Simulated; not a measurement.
# Bi2Te3: relaxing cell and atoms

Aim: for Bi2Te3, 2 runs in a chain (relaxing cell and atoms).

Computed with an electronic-structure code (DFT LDA, scalar-relativistic, plane waves, PAW, unless a step's input says otherwise).

**1. The structure to begin with**

It takes space group R-3m (No. 166, trigonal). Conventional cell: a = 4.254 Å, b = 4.254 Å, c = 29.582 Å, α = 90.00°, β = 90.00°, γ = 120.00°. Around Bi (site symmetry 3m) lie 6 Te at 2.98 to 3.15 Å. Te (site symmetry -3m) has 6 Bi at 3.15 Å as nearest neighbours. Te (site symmetry 3m) is surrounded by 3 Bi at 2.98 Å.

Structure file:

```cif
data_structure
_symmetry_space_group_name_H-M 'R-3m:H'
_symmetry_Int_Tables_number 166
_cell_length_a 4.2544
_cell_length_b 4.2544
_cell_length_c 29.5821
_cell_angle_alpha 90.000
_cell_angle_beta 90.000
_cell_angle_gamma 120.000
_cell_volume 463.70
loop_
_atom_site_label
_atom_site_type_symbol
_atom_site_symmetry_multiplicity
_atom_site_Wyckoff_symbol
_atom_site_fract_x
_atom_site_fract_y
_atom_site_fract_z
_atom_site_occupancy
Bi1 Bi 6 c 0.66667 0.33333 0.73333 1
Te1 Te 3 a 0.00000 0.00000 0.00000 1
Te2 Te 6 c 0.33333 0.66667 0.87617 1
```

The structure rests on an entry of the Crystallography Open Database; cell or positions may have been set otherwise for this series.

**2. Cell and atoms relaxed at 8 GPa**

The input, input.yaml:

```yaml
crystal:
  lattice:
    - [2.12721, 1.2281452661, 9.8606966667]
    - [-2.12721, 1.2281452661, 9.8606966667]
    - [0.0, -2.4562905323, 9.8606966667]
  atoms:
    - { symbol: Bi, position: [0.4, 0.4, 0.4] }
    - { symbol: Bi, position: [0.6, 0.6, 0.6] }
    - { symbol: Te, position: [0.0, 0.0, 0.0] }
    - { symbol: Te, position: [0.2095, 0.2095, 0.2095] }
    - { symbol: Te, position: [0.7905, 0.7905, 0.7905] }
scf:
  occupations: { method: gaussian, width: 0.05 }
output:
  forces: true
  stress: true
  eigenvalues: true
  write_density: true
  write_potential: true
  elf: true
  volumetric_format: npy
hamiltonian:
  xc: lda
basis:
  ecutwfc: 420
kpoints:
  mp_grid: { grid: [8, 8, 8] }
relax:
  f_tol: 0.003
  max_steps: 60
  cell: { stress_tol: 0.03, p_target: 8 }
```

On the command line:

```bash
$ dft run input.yaml --threads 4 --pin off --max-ram 10240MiB --backend cpu --events-out ev --progress --plain --runs-dir out
```

What it wrote:

```text
Warning: RAYON_NUM_THREADS=4 ignored (pool sized by the plan → 4); use --threads N
basis.fft_grid_basis auto: the FFT boxes are laid along the combinations [[1, -1, 0], [0, 1, 0], [0, -1, 1]] of the cell's own vectors, 4.254, 10.162 and 4.254 Å long. The dense box has 30×72×30 points. Along the cell's own vectors, as sized, it would have 72×72×72, 5.76 times as many. Of the 12 symmetry operations that the crystal satisfies within crystal.symmetry.tolerance (time reversal apart; of a slab, those that keep its plane) the dense box along the cell's own vectors carries 12, and the one as laid loses 8 of those. basis.fft_grid_basis: typed keeps the cell's own vectors: state it where this run's energies or levels are differenced outside the engine with another run's, or held beside a run that keeps those vectors. Those combinations have planes normal to reciprocal vector 3, as the cell's own vectors have. Each planar average written beside output.write_density, output.write_potential has a row for each plane of the box: 30. The volumetric files lie along those combinations, not along the cell's own vectors: a cube or XSF file states them, and fields.json those of NumPy files.
Engine: dft, x86_64-unknown-linux-gnu
Pseudopotentials: kind: paw
Pseudopotential: Bi, paw, valence charge 15, recommended cutoff 420 eV (normal), Bi.paw
Pseudopotential: Te, paw, valence charge 16, recommended cutoff 420 eV (normal), Te.paw
Functional definition: SPW92
  exchange = slater_x
  correlation = pw_c
Crystal: 5 atoms, lattice volume = 154.568 Å³
Basis set: ecut = 420 eV, 3009 PW (Γ), FFT grids on a1−a2, a2, −a2+a3
Bands: 47, of which v1, the nominal top of the filled ones, is band 39 counted from 1 (38 counted from 0)
Symmetry: 12 space group operations
Space group: R-3m (ITA 166), of the structure as read, at distance tolerance 5.4e-5 Å
k-points: 65 of 512
Non-local potential: Bi, projectors of the file, l = 0: 2, l = 1: 2, l = 2: 2, l = 3: 2
Non-local potential: Te, projectors of the file, l = 0: 2, l = 1: 2, l = 2: 2, l = 3: 2
PAW form: soft (Blöchl's): semilocal exchange-correlation on the pseudo side does not see the compensation charge
PAW frozen core: Bi, regenerated for the run's functional, and the local potential with it (the file was generated under x = pbe(κ = 0.804, μ = 0.2195149727645171), c = pbe(β = 0.06672455060314922))
PAW frozen core: Te, regenerated for the run's functional, and the local potential with it (the file was generated under x = pbe(κ = 0.804, μ = 0.2195149727645171), c = pbe(β = 0.06672455060314922))
PAW one-centre angular grid: Bi, 590 points (default); XC on 64 Gauss nodes
PAW one-centre angular grid: Te, 590 points (default); XC on 64 Gauss nodes
Initial density: superposition of atomic densities (neutral atoms: chi_scale 0, normalization atom), corrected by the library's trained network
Initial wavefunctions: pseudopotential atomic-orbital guess
Functional: x = slater, c = lda
SCF iter   1: F=—  HF=-44654.297018 eV  |F-HF|=—  |Δ(HF+E_count)|=         —  Δρ=4.19e-3  dr2=1.27e-2  ethr=1.77e-3  ⟨swp⟩=9.3  Hψ=14070  notcnv=0  defer=12
preconditioner: auto → Resta (q_TF=auto, 2.434 Å⁻¹)  ε∞=4.2  [insulator: Δε(μ)=0.147 eV  Ē_g=8.824 eV  σ=0.050 eV  W_gap=0.96  n_scr=42 (ndim 8)  ℏωp=15.8 eV  f_vac=0.008  D(μ)=0.01/eV (n_scr^D=0)  ε∞_Penn≈4.2]
SCF iter   2: F=—  HF=-44654.291198 eV  |F-HF|=—  |Δ(HF+E_count)|=   5.82e-3  Δρ=2.33e-3  dr2=4.21e-3  ethr=1.63e-5  ⟨swp⟩=2.5  Hψ=5810  notcnv=0  defer=41
SCF iter   3: F=—  HF=-44654.290096 eV  |F-HF|=—  |Δ(HF+E_count)|=   1.10e-3  Δρ=3.85e-4  dr2=3.28e-4  ethr=5.40e-6  ⟨swp⟩=2.2  Hψ=5339  notcnv=0  defer=41
SCF iter   4: F=—  HF=-44654.289937 eV  |F-HF|=—  |Δ(HF+E_count)|=   1.59e-4  Δρ=1.50e-4  dr2=4.61e-5  ethr=4.21e-7  ⟨swp⟩=2.0  Hψ=5467  notcnv=0  defer=41
SCF iter   5: F=—  HF=-44654.289914 eV  |F-HF|=—  |Δ(HF+E_count)|=   2.24e-5  Δρ=2.39e-5  dr2=1.55e-6  ethr=5.91e-8  ⟨swp⟩=2.0  Hψ=5469  notcnv=0  defer=41
SCF iter   6: F=—  HF=-44654.289913 eV  |F-HF|=—  |Δ(HF+E_count)|=   7.57e-7  Δρ=8.63e-6  dr2=1.76e-7  ethr=1.99e-9  ⟨swp⟩=2.0  Hψ=5468  notcnv=0  defer=41
SCF iter   7: F=-44654.289913 eV  HF=-44654.289913 eV  |F-HF|=1.31e-9  |Δ(HF+E_count)|=   5.68e-8  Δρ=1.75e-6  dr2=8.57e-9  ethr=1.28e-10  ⟨swp⟩=15.3  Hψ=25790  notcnv=0
SCF 1 converged in 7 iterations: F = -44654.289913 eV  dr2 = 8.57e-9
relax step   1: F+E_penalty+E_count = -44654.28991327 eV  Δ(F+E_penalty+E_count) = +0.000e0 eV  max|allowed force component| = 4.156e-1 eV/Å  Δτ_max = 0.0000 Å  P = +3.741 GPa  Ω = 154.568 Å³  (7 SCF iters, dr2 threshold 1.00e-7 eV, accepted)
Crystal: 5 atoms, lattice volume = 134.722 Å³
Basis set: ecut = 420 eV, 2623 PW (Γ), FFT grids on a1−a2, a2, −a2+a3
Initial density: handed on by an earlier stage of this run
Initial wavefunctions: those handed on with the density
iter 1 solved again at ethr=6.31e-5 eV; its pass at ethr=3.10e-3 eV (dr2=4.92e-2 eV) is discarded
SCF iter   1: F=—  HF=-44653.357269 eV  |F-HF|=—  |Δ(HF+E_count)|=         —  Δρ=5.08e-3  dr2=4.97e-2  ethr=6.31e-5  ⟨swp⟩=2.3  Hψ=17617  notcnv=0
preconditioner: auto → Resta (q_TF=auto, 2.491 Å⁻¹)  ε∞=4.3  [insulator: Δε(μ)=0.106 eV  Ē_g=9.380 eV  σ=0.050 eV  W_gap=0.86  n_scr=36 (ndim 8)  ℏωp=16.9 eV  f_vac=0.000  D(μ)=0.26/eV (n_scr^D=0)  ε∞_Penn≈4.3]
SCF iter   2: F=—  HF=-44653.347431 eV  |F-HF|=—  |Δ(HF+E_count)|=   9.84e-3  Δρ=2.67e-3  dr2=1.19e-2  ethr=6.31e-5  ⟨swp⟩=2.1  Hψ=3851  notcnv=0
SCF iter   3: F=—  HF=-44653.344623 eV  |F-HF|=—  |Δ(HF+E_count)|=   2.81e-3  Δρ=5.64e-4  dr2=6.04e-4  ethr=1.52e-5  ⟨swp⟩=2.2  Hψ=3989  notcnv=0
SCF iter   4: F=—  HF=-44653.344534 eV  |F-HF|=—  |Δ(HF+E_count)|=   8.86e-5  Δρ=1.14e-4  dr2=2.22e-5  ethr=7.74e-7  ⟨swp⟩=2.5  Hψ=4515  notcnv=0
SCF iter   5: F=—  HF=-44653.344530 eV  |F-HF|=—  |Δ(HF+E_count)|=   3.76e-6  Δρ=2.80e-5  dr2=1.67e-6  ethr=2.85e-8  ⟨swp⟩=2.1  Hψ=4588  notcnv=0
SCF iter   6: F=-44653.344530 eV  HF=-44653.344530 eV  |F-HF|=5.17e-9  |Δ(HF+E_count)|=   4.16e-8  Δρ=6.18e-6  dr2=5.40e-8  ethr=6.41e-10  ⟨swp⟩=13.2  Hψ=26297  notcnv=0
SCF 2 converged in 6 iterations: F = -44653.344530 eV  dr2 = 5.40e-8
  Residual-converged pass: ⟨swp⟩=1.0  Hψ=3315  notcnv=0  max |occ|·‖R‖ = 7.1e-9 eV (tolerance 1.0e-8 eV)  dr2=5.40e-8  dr2_onsite=5.57e-9  max |Δocc| = 1.7e-10
relax step   2: F+E_penalty+E_count = -44653.34453039 eV  Δ(F+E_penalty+E_count) = +9.454e-1 eV  max|allowed force component| = 1.495e-1 eV/Å  Δτ_max = 0.1496 Å  P = +14.468 GPa  Ω = 134.722 Å³  energy of the carried Pulay correction = +4.978e-3 eV  (6 SCF iters, dr2 threshold 5.00e-7 eV, accepted)
Crystal: 5 atoms, lattice volume = 144.860 Å³
Basis set: ecut = 420 eV, 2811 PW (Γ), FFT grids on a1−a2, a2, −a2+a3
iter 1 solved again at ethr=1.91e-5 eV; its pass at ethr=3.10e-3 eV (dr2=1.49e-2 eV) is discarded
SCF iter   1: F=—  HF=-44654.018694 eV  |F-HF|=—  |Δ(HF+E_count)|=         —  Δρ=2.27e-3  dr2=1.30e-2  ethr=1.91e-5  ⟨swp⟩=3.0  Hψ=18404  notcnv=0
preconditioner: auto → Resta (q_TF=auto, 2.461 Å⁻¹)  ε∞=4.3  [insulator: Δε(μ)=0.074 eV  Ē_g=9.049 eV  σ=0.050 eV  W_gap=0.68  n_scr=42 (ndim 8)  ℏωp=16.3 eV  f_vac=0.004  D(μ)=0.08/eV (n_scr^D=0)  ε∞_Penn≈4.3]
SCF iter   2: F=—  HF=-44654.016253 eV  |F-HF|=—  |Δ(HF+E_count)|=   2.44e-3  Δρ=1.29e-3  dr2=3.71e-3  ethr=1.67e-5  ⟨swp⟩=1.1  Hψ=3063  notcnv=0
SCF iter   3: F=—  HF=-44654.015368 eV  |F-HF|=—  |Δ(HF+E_count)|=   8.85e-4  Δρ=2.91e-4  dr2=1.95e-4  ethr=4.75e-6  ⟨swp⟩=2.0  Hψ=3506  notcnv=0
SCF iter   4: F=—  HF=-44654.015341 eV  |F-HF|=—  |Δ(HF+E_count)|=   2.66e-5  Δρ=6.72e-5  dr2=8.92e-6  ethr=2.51e-7  ⟨swp⟩=2.3  Hψ=5737  notcnv=0
SCF iter   5: F=—  HF=-44654.015342 eV  |F-HF|=—  |Δ(HF+E_count)|=   8.68e-7  Δρ=1.47e-5  dr2=5.13e-7  ethr=1.14e-8  ⟨swp⟩=2.4  Hψ=5556  notcnv=0
SCF iter   6: F=-44654.015342 eV  HF=-44654.015342 eV  |F-HF|=2.76e-9  |Δ(HF+E_count)|=   5.93e-8  Δρ=3.43e-6  dr2=2.05e-8  ethr=6.41e-10  ⟨swp⟩=12.2  Hψ=24292  notcnv=0
SCF 3 converged in 6 iterations: F = -44654.015342 eV  dr2 = 2.05e-8
relax step   3: F+E_penalty+E_count = -44654.01534240 eV  Δ(F+E_penalty+E_count) = -6.708e-1 eV  max|allowed force component| = 1.490e-1 eV/Å  Δτ_max = 0.0417 Å  P = +7.591 GPa  Ω = 144.860 Å³  energy of the carried Pulay correction = +2.293e-3 eV  (6 SCF iters, dr2 threshold 5.00e-7 eV, accepted)
[... 13 lines left out ...]
relax step   4: F+E_penalty+E_count = -44653.97710405 eV  Δ(F+E_penalty+E_count) = +3.824e-2 eV  max|allowed force component| = 5.690e-2 eV/Å  Δτ_max = 0.0215 Å  P = +7.993 GPa  Ω = 143.961 Å³  energy of the carried Pulay correction = +2.518e-3 eV  (6 SCF iters, dr2 threshold 5.00e-7 eV, accepted)
[... 12 lines left out ...]
relax step   5: F+E_penalty+E_count = -44653.97323724 eV  Δ(F+E_penalty+E_count) = +3.867e-3 eV  max|allowed force component| = 2.412e-2 eV/Å  Δτ_max = 0.0111 Å  P = +7.957 GPa  Ω = 143.872 Å³  energy of the carried Pulay correction = +2.541e-3 eV  (6 SCF iters, dr2 threshold 2.02e-7 eV, accepted)
[... 12 lines left out ...]
relax step   6: F+E_penalty+E_count = -44653.97272294 eV  Δ(F+E_penalty+E_count) = +5.143e-4 eV  max|allowed force component| = 2.443e-4 eV/Å  Δτ_max = 0.0023 Å  P = +7.998 GPa  Ω = 143.860 Å³  energy of the carried Pulay correction = +2.544e-3 eV  (6 SCF iters, accepted)
Initial wavefunctions: pseudopotential atomic-orbital guess (no wavefunctions were taken with the density)
iter 1 solved again at ethr=2.38e-7 eV; its pass at ethr=3.10e-3 eV (dr2=1.86e-4 eV) is discarded
SCF iter   1: F=—  HF=-44653.970282 eV  |F-HF|=—  |Δ(HF+E_count)|=         —  Δρ=8.59e-5  dr2=1.81e-6  ethr=2.38e-7  ⟨swp⟩=4.0  Hψ=22020  notcnv=0
preconditioner: auto → Resta (q_TF=auto, 2.464 Å⁻¹)  ε∞=4.3  [insulator: Δε(μ)=0.115 eV  Ē_g=9.075 eV  σ=0.050 eV  W_gap=0.88  n_scr=36 (ndim 8)  ℏωp=16.4 eV  f_vac=0.002  D(μ)=0.04/eV (n_scr^D=0)  ε∞_Penn≈4.3]
SCF iter   2: F=—  HF=-44653.970281 eV  |F-HF|=—  |Δ(HF+E_count)|=   7.32e-7  Δρ=4.30e-5  dr2=4.41e-7  ethr=2.32e-9  ⟨swp⟩=2.3  Hψ=5446  notcnv=0
SCF iter   3: F=—  HF=-44653.970281 eV  |F-HF|=—  |Δ(HF+E_count)|=   8.31e-9  Δρ=6.76e-6  dr2=1.82e-8  ethr=5.66e-10  ⟨swp⟩=2.0  Hψ=5040  notcnv=0
SCF iter   4: F=—  HF=-44653.970281 eV  |F-HF|=—  |Δ(HF+E_count)|=   1.32e-9  Δρ=2.70e-7  dr2=6.78e-11  ethr=2.34e-11  ⟨swp⟩=2.0  Hψ=3968  notcnv=0
iter 5 did not close the SCF: its close was put off for the readings that it lacked (scf_convergence_deferred on its scf_iter line)
SCF iter   5: F=-44653.970281 eV  HF=-44653.970281 eV  |F-HF|=7.28e-12  |Δ(HF+E_count)|=  1.46e-10  Δρ=9.30e-8  dr2=6.88e-12  ethr=1.00e-12  ⟨swp⟩=2.5  Hψ=5421  notcnv=0
SCF iter   6: F=-44653.970281 eV  HF=-44653.970281 eV  |F-HF|=7.28e-12  |Δ(HF+E_count)|=    0.00e0  Δρ=1.73e-8  dr2=5.22e-13  ethr=1.00e-12  ⟨swp⟩=5.5  Hψ=15199  notcnv=0
SCF 7 converged in 6 iterations: F = -44653.970281 eV  dr2 = 5.22e-13
relax step   7: F+E_penalty+E_count = -44653.97028086 eV  Δ(F+E_penalty+E_count) = +2.442e-3 eV  max|allowed force component| = 4.789e-4 eV/Å  Δτ_max = 0.0000 Å  P = +7.993 GPa  Ω = 143.860 Å³  stress off target by 7.39e-3 GPa  SCF on the basis re-selected at this cell (its energy is not comparable with the rows above)  (6 SCF iters)
basis re-selected at this cell: Δ(F+E_penalty+E_count) = +2.442e-3 eV, ΔP = -0.005 GPa vs the last step (what re-selecting the basis moved, of the pressure what is left beyond the Pulay correction that the steps carried, after the strain that the cell walked since its last selection, with what the two solves' SCF thresholds leave and, on support functions, any second-order correction that the steps lacked; it is no measure of the basis error at this ecutwfc). This SCF's stress stands 7.39e-3 GPa from its target on what of the cell is left free (relax.cell.stress_tol is 3.00e-2 GPa) and its largest allowed force component is 4.79e-4 eV/Å (relax.f_tol is 3.00e-3 eV/Å): within both
SCF converged after 6 iterations
Free energy (F): -44653.970281 eV
Harris-Foulkes:  -44653.970281 eV  (|F-HF|=7.28e-12)
Internal energy: -44653.970231 eV  (E = F + TS)
E sigma→0 (E₀):  -44653.970256 eV
Entropy (-TS):   -0.000050 eV (-0.010 meV/atom)
Fermi energy:    12.003759 eV
--- Per-component energies (eV) ---
  E_band       = -827.812258
  E_kinetic    = 1161.995982
  E_local      = -6140.280328  (includes V_loc(G=0)·N_el)
  E_nonlocal   = 216.028115
  E_hartree    = 3135.952431
  E_xc         = -680.074072
  E_vxc        = -613.329331  (∫ρ·V_xc dr)
  E_paw        = -34234.664984  (= ΣΔE_a)
  E_vpaw       = -1724.129893  (= ΣTr[D̂ρ^β])
  E_aug_tail   = -0.001675  (compensation charges beyond the density's cutoff)
  E_ewald      = -8114.951914
  E_core_change = 2.026214  (= ΣΔE_core)
  E_smearing   = -0.000050  (= −TS)
  E_closure    = 0.000000  (closes the sum)
  Σ components = -44653.970281   (vs F -44653.970281, Δ=0.00e0)
--- Forces (eV/Å), atoms counted from 1 ---
  atom   1  Bi     0.00000000     0.00000000    -0.00002777
  atom   2  Bi    -0.00000000    -0.00000000     0.00002777
  atom   3  Te     0.00000000     0.00000000     0.00000000
  atom   4  Te     0.00000000     0.00000000    -0.00047890
  atom   5  Te    -0.00000000    -0.00000000     0.00047890
  max |Σ_I F_I| component: 5.42e-20 eV/Å
--- Stress (GPa, compression-positive) ---
        7.992606       0.000000       0.000000
        0.000000       7.992606      -0.000000
        0.000000      -0.000000       7.994969
  P = ⅓ Tr σ = 7.9934 GPa (79.934 kbar)
--- Band table (eV; the first three rows and the last of 65) ---
  k-point 0: bands = ["-25.2789", "-25.2789", "-25.2675", "-25.2556", "-25.2529", "-25.2529", "-25.2395", "-25.2395", "-25.2386", "-25.2386", "-25.1214", "-25.1179", "-25.1179", "-25.0813", "-25.0813", "-11.4910", "-11.4910", "-11.4869", "-11.4869", "-11.4685", "-11.4659", "-11.4600", "-11.4600", "-11.4574", "-11.4574", "-2.8499", "-1.7478", "-0.8907", "2.6703", "2.9323", "9.1404", "9.3991", "9.5940", "9.5940", "9.7297", "9.7297", "10.7911", "10.7911", "11.9558", "12.1154", "12.1180", "12.1180", "13.9899", "14.0543", "14.0543", "16.1502", "16.4894"]
  k-point 1: bands = ["-25.2789", "-25.2782", "-25.2666", "-25.2562", "-25.2530", "-25.2523", "-25.2402", "-25.2396", "-25.2385", "-25.2384", "-25.1212", "-25.1181", "-25.1180", "-25.0812", "-25.0809", "-11.4945", "-11.4898", "-11.4890", "-11.4848", "-11.4666", "-11.4642", "-11.4606", "-11.4587", "-11.4583", "-11.4560", "-2.6849", "-1.6143", "-0.7423", "2.4772", "2.9218", "8.0682", "8.2975", "8.9893", "9.1468", "10.0043", "10.1989", "10.2396", "10.7170", "11.0068", "13.0540", "13.1434", "13.2636", "13.7736", "13.8166", "14.3638", "15.6173", "16.2677"]
  k-point 2: bands = ["-25.2790", "-25.2761", "-25.2646", "-25.2578", "-25.2533", "-25.2506", "-25.2420", "-25.2401", "-25.2385", "-25.2378", "-25.1208", "-25.1184", "-25.1180", "-25.0812", "-25.0800", "-11.5036", "-11.4977", "-11.4857", "-11.4809", "-11.4669", "-11.4630", "-11.4589", "-11.4548", "-11.4537", "-11.4515", "-2.1964", "-1.2437", "-0.3189", "1.8630", "2.7082", "7.0289", "7.3058", "7.6559", "8.4211", "9.0564", "9.2775", "10.5732", "10.8457", "11.1264", "12.8233", "13.0800", "13.1952", "14.4767", "14.4996", "14.9330", "16.1699", "17.0146"]
  k-point 64: bands = ["-25.2789", "-25.2789", "-25.2674", "-25.2556", "-25.2529", "-25.2529", "-25.2395", "-25.2395", "-25.2386", "-25.2386", "-25.1214", "-25.1179", "-25.1179", "-25.0812", "-25.0812", "-11.4910", "-11.4910", "-11.4868", "-11.4868", "-11.4682", "-11.4662", "-11.4600", "-11.4600", "-11.4573", "-11.4573", "-2.5581", "-2.4216", "0.1383", "1.0156", "4.2355", "8.1009", "9.4826", "9.4826", "10.1972", "10.1972", "10.2119", "10.2119", "10.3218", "11.2567", "12.9429", "12.9429", "12.9875", "13.2846", "13.2846", "13.6199", "15.7907", "17.0202"]
--- Relaxed structure (6 steps of the walk, 6 accepted, 1 SCFs on fresh bases) ---
  F+E_penalty+E_count = -44653.97028086 eV   max|allowed force component| = 4.789e-4 eV/Å   (the final SCF, on the basis selected at the relaxed cell)
  cell:  # Å, volume = 143.8598 Å³
    - [2.0804672831260804, 1.2011583459368342, 9.594606975703197]
    - [-2.0804672831260804, 1.2011583459368342, 9.594606975703197]
    - [1.0893079765126273e-34, -2.402316691922321, 9.594606975697104]
  atoms:
    - { symbol: Bi, position: [0.4012138464431791, 0.4012138464431791, 0.4012138464431791] }
    - { symbol: Bi, position: [0.5987861535568206, 0.5987861535568206, 0.5987861535568206] }
    - { symbol: Te, position: [6.450510506630678e-20, 6.450510506630688e-20, 6.450510507006783e-20] }
    - { symbol: Te, position: [0.20482854197123807, 0.20482854197123807, 0.20482854197123807] }
    - { symbol: Te, position: [0.7951714580287619, 0.7951714580287619, 0.7951714580287619] }
```

Wall time 27 s (4 threads of Intel Xeon 6975P-C (Granite Rapids), shared host); peak memory 0.76 GiB.

The steps of the relaxation:

```csv
step,E - E(step 1) (eV/cell),largest force component (eV/Å),pressure (GPa),volume (Å³)
1,0.0000,0.4156,3.74,154.57
2,0.9454,0.1495,14.47,134.72
3,0.2746,0.1490,7.59,144.86
4,0.3128,0.0569,7.99,143.96
5,0.3167,0.0241,7.96,143.87
6,0.3172,0.0002,8.00,143.86
7,0.3196,0.0005,7.99,143.86
```

Step 1 is the start. Step 7 repeats the geometry before it on a plane-wave basis chosen anew for that cell, so its energy need not be comparable with the rows above.

Lengths and angles in the start's conventional setting:

«Before» is this run's own start.

|  | before | after | change |
| --- | --- | --- | --- |
| a (Å) | 4.254 | 4.161 | -2.2 % |
| b (Å) | 4.254 | 4.161 | -2.2 % |
| c (Å) | 29.582 | 28.784 | -2.7 % |
| volume (Å³/atom) | 30.91 | 28.77 | -6.9 % |
| shortest distance (Å) | 2.982 | 2.969 | -0.4 % |
| space group (0.01 Å) | R-3m | R-3m | same |

Forces and stress were held to the start's 12 operations: a distortion of lower symmetry was not tested.

The maps below are laid out on this run's own conventional cell (a, b, c = 4.161, 4.161, 28.784 Å).

Density in a lattice plane of the grid's cell (edges 4.16 and 28.78 Å, at 0.000 of the third edge), which holds Bi and Te.

Ten even steps from ' ' (0.02 e/Å³) to '@' (17.52 e/Å³):
```
            
            
            
@@..      ..
            
            
            
==..      ..
            
            
            
==..      ..
            
            
            
@@..      ..
            
            
            
@@..      ..
```
Columns run along the first of these edges and rows up along the second, over one cell in 6 and 20 even steps from the bottom left corner. Atoms in the plane (fractional): Bi at (0.00, 0.40), Bi at (1.00, 0.60), Te at (0.00, 0.00), Te at (1.00, 0.20), Te at (0.00, 0.80).

ELF in the same plane.

Ten even steps from '0' (0.02) to '9' (0.63):
```
854545
016861
525952
058085
774547
014641
337973
454145
338983
002420
338983
454145
337973
014641
774547
058085
525952
016861
854545
559195
```
Columns run along the first of these edges and rows up along the second, over one cell in 6 and 20 even steps from the bottom left corner. Atoms in the plane (fractional): Bi at (0.00, 0.40), Bi at (1.00, 0.60), Te at (0.00, 0.00), Te at (1.00, 0.20), Te at (0.00, 0.80).

Both are smooth fields of the valence electrons: close to the nuclei they are not physical.

Outside the cores ELF peaks at 0.64 beside Te, off the lines to its neighbours, 1.3 Å from Te; 0.63 on the Te–Bi line, 1.3 Å from Te.

(Continued in part 2 of 2.)
